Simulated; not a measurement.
# Si: a relaxation, part 3 of 3

Aim: for Si, find the bulk's equilibrium cell, then relax bulk HfSi.

DFT r2SCAN, scalar-relativistic, plane waves, PAW. The steps go on from the part before.

**7. Variant: occupations.method fermi_dirac**

Contents of input.yaml:

```yaml
crystal:
  lattice:
    - [6.86239649, 0.0, 0.0]
    - [0.0, 3.76822566, 0.0]
    - [0.0, 0.0, 5.22344715]
  atoms:
    - { symbol: Hf, position: [0.67514414, 0.25, 0.3743924] }
    - { symbol: Hf, position: [0.32485586, 0.75, 0.6256076] }
    - { symbol: Hf, position: [0.82485586, 0.75, 0.8743924] }
    - { symbol: Hf, position: [0.17514414, 0.25, 0.1256076] }
    - { symbol: Si, position: [0.54312423, 0.25, 0.86087047] }
    - { symbol: Si, position: [0.45687577, 0.75, 0.13912953] }
    - { symbol: Si, position: [0.95687577, 0.75, 0.36087047] }
    - { symbol: Si, position: [0.04312423, 0.25, 0.63912953] }
basis:
  ecutwfc: 500
kpoints:
  mp_grid: { grid: [6, 10, 8] }
hamiltonian:
  xc: r2scan
scf:
  occupations: { method: fermi_dirac, width: 0.1 }
output:
  forces: true
  eigenvalues: true
  stress: true
relax:
  adjacent_minimum: "off"
  f_tol: 0.005
  max_steps: 80
  cell: { stress_tol: 0.05 }
```

Launch:

```bash
$ dft run input.yaml --threads 8 --pin off --max-ram 20480MiB --backend cpu --events-out ev --progress --plain --runs-dir out
```

Standard output (excerpt; [...] marks lines left out):

```text
Warning: RAYON_NUM_THREADS=8 ignored (pool sized by the plan → 8); use --threads N
[...]
Pseudopotentials: kind: paw
Pseudopotential: Hf, paw, valence charge 26, recommended cutoff 500 eV (meta_gga), Hf.paw
Pseudopotential: Si, paw, valence charge 4, recommended cutoff 500 eV (meta_gga), Si.paw
Functional definition: r2SCAN
[...]
Crystal: 8 atoms, lattice volume = 135.073 Å³
[...]
    - { symbol: Hf, position: [0.824443976280791, 0.7499999999999998, 0.8741284772088109] }
    - { symbol: Hf, position: [0.17555602371920906, 0.24999999999999997, 0.12587152279118888] }
    - { symbol: Si, position: [0.5429159651704827, 0.24999999999999997, 0.86102804172309] }
    - { symbol: Si, position: [0.4570840348295172, 0.7499999999999998, 0.13897195827690986] }
    - { symbol: Si, position: [0.9570840348295173, 0.7499999999999998, 0.36102804172309005] }
    - { symbol: Si, position: [0.04291596517048271, 0.24999999999999997, 0.6389719582769098] }
```

Run time: 75 s. Hardware: 8 threads of Arm Neoverse V2, shared host; peak memory 1.8 GiB.

```
    run     ending        energy change  pressure (GPa)  gap (eV)  force (eV/Å)  cycles   time
 step 6  converged                    0             0.0      0.00          0.00       -  100 s
variant  converged  +0.3 meV/atom (σ→0)             0.0      0.00          0.00      27   75 s
```

Changing the smearing hardly moves the energy: +0.3 meV/atom.

**8. Outcome**

The summary covers parts 1 to 3.

| quantity | value |
| --- | --- |
| bulk: relaxed cell (conventional) | a = 5.444 Å, b = 5.444 Å, c = 5.444 Å, α = 90.00°, β = 90.00°, γ = 90.00° |
| bulk: space group (0.01 Å) | Fd-3m (No. 227) |
| bulk: volume | 20.16 Å³/atom |

In words: Relaxation left the bulk's volume within 0.5 % of the start. These runs have no spin-orbit coupling; with Hf it would split and shift bands.
